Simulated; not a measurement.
Geometry optimisation, DFT PBE, scalar-relativistic, plane waves, PAW.

The input (input.yaml):

```yaml
crystal:
  lattice:
    - [5.813524, 0.0, 0.0]
    - [-2.906762, 5.034659, 0.0]
    - [0.0, 0.0, 17.758557]
  atoms:
    - { symbol: Re, position: [0.3333333, 0.1666667, 0.3518026] }
    - { symbol: Re, position: [0.1666667, 0.3333333, 0.1413995] }
    - { symbol: B, position: [0.3333333, 0.1666667, 0.226488] }
    - { symbol: B, position: [0.1666667, 0.3333333, 0.4368912] }
    - { symbol: B, position: [0.3333333, 0.1666667, 0.0563109] }
    - { symbol: B, position: [0.1666667, 0.3333333, 0.266714] }
    - { symbol: Re, position: [0.3333333, 0.6666667, 0.3518026] }
    - { symbol: Re, position: [0.1666667, 0.8333333, 0.1413995] }
    - { symbol: B, position: [0.3333333, 0.6666667, 0.226488] }
    - { symbol: B, position: [0.1666667, 0.8333333, 0.4368912] }
    - { symbol: B, position: [0.3333333, 0.6666667, 0.0563109] }
    - { symbol: B, position: [0.1666667, 0.8333333, 0.266714] }
    - { symbol: Re, position: [0.8333333, 0.1666667, 0.3518026] }
    - { symbol: Re, position: [0.6666667, 0.3333333, 0.1413995] }
    - { symbol: B, position: [0.8333333, 0.1666667, 0.226488] }
    - { symbol: B, position: [0.6666667, 0.3333333, 0.4368912] }
    - { symbol: B, position: [0.8333333, 0.1666667, 0.0563109] }
    - { symbol: B, position: [0.6666667, 0.3333333, 0.266714] }
    - { symbol: Re, position: [0.8333333, 0.6666667, 0.3518026] }
    - { symbol: Re, position: [0.6666667, 0.8333333, 0.1413995] }
    - { symbol: B, position: [0.8333333, 0.6666667, 0.226488] }
    - { symbol: B, position: [0.6666667, 0.8333333, 0.4368912] }
    - { symbol: B, position: [0.8333333, 0.6666667, 0.0563109] }
    - { symbol: B, position: [0.6666667, 0.8333333, 0.266714] }
    - { symbol: H, position: [0.1422495, 0.5812536, 0.4413961] }
basis:
  ecutwfc: 420.0
kpoints:
  mp_grid: { grid: [4, 4, 1] }
hamiltonian:
  xc: pbe
scf:
  occupations: { method: fermi_dirac, width: 0.05 }
  lower_state_search: "off"
relax:
  f_tol: 0.03
  max_steps: 60
  adjacent_minimum: "off"
  constraints: [{ sites: [4, 10, 16, 22] }]
```

Run as:

```bash
$ dft run input.yaml --threads 4 --pin off --max-ram 10240MiB --backend cpu --events-out ev --progress --plain --runs-dir out
```

Where does it end, and by what steps?

It converged. Limits of this set-up: coarse k mesh, thin slab, slab without dipole correction, odd electron count without spin. After 9 steps the energy has fallen by 3.962 eV; H25 moved furthest, 0.81 Å.

| step | energy less start (eV) | largest force component (eV/Å) | accepted |
| --- | --- | --- | --- |
| 0 | 0.0000 | 2.722 | yes |
| 1 | -2.4690 | 1.655 | yes |
| 2 | -3.4250 | 1.661 | yes |
| 3 | -3.8233 | 0.484 | yes |
| 4 | -3.8602 | 0.268 | yes |
| 5 | -3.9103 | 0.282 | yes |
| 6 | -3.9460 | 0.411 | yes |
| 7 | -3.9591 | 0.099 | yes |
| 8 | -3.9621 | 0.030 | yes |
| 9 | -3.9624 | 0.016 | yes |

```xyz
25
Lattice="5.8135 0.0000 0.0000 -2.9068 5.0347 0.0000 0.0000 0.0000 17.7586" Properties=species:S:1:pos:R:3
Re 1.466 0.827 6.045
Re 0.001 1.680 2.258
B 1.456 0.836 3.818
B 0.023 1.554 7.300
B 1.453 0.839 1.000
B 0.004 1.683 4.503
Re 0.003 3.355 6.128
Re -1.451 4.194 2.252
B 0.003 3.355 3.869
B -1.565 4.260 7.355
B 0.000 3.356 1.000
B -1.444 4.190 4.487
Re 4.366 0.836 6.067
Re 2.912 1.675 2.239
B 4.361 0.838 3.827
B 2.898 1.683 7.267
B 4.360 0.839 1.000
B 2.910 1.676 4.459
Re 2.923 3.352 6.045
Re 1.452 4.194 2.258
B 2.911 3.356 3.818
B 1.572 4.238 7.300
B 2.907 3.356 1.000
B 1.451 4.189 4.503
H -0.507 3.649 7.892
```

Run time: 110 s on 4 threads of Arm Neoverse V2, on a shared host, peak memory 1.5 GiB.
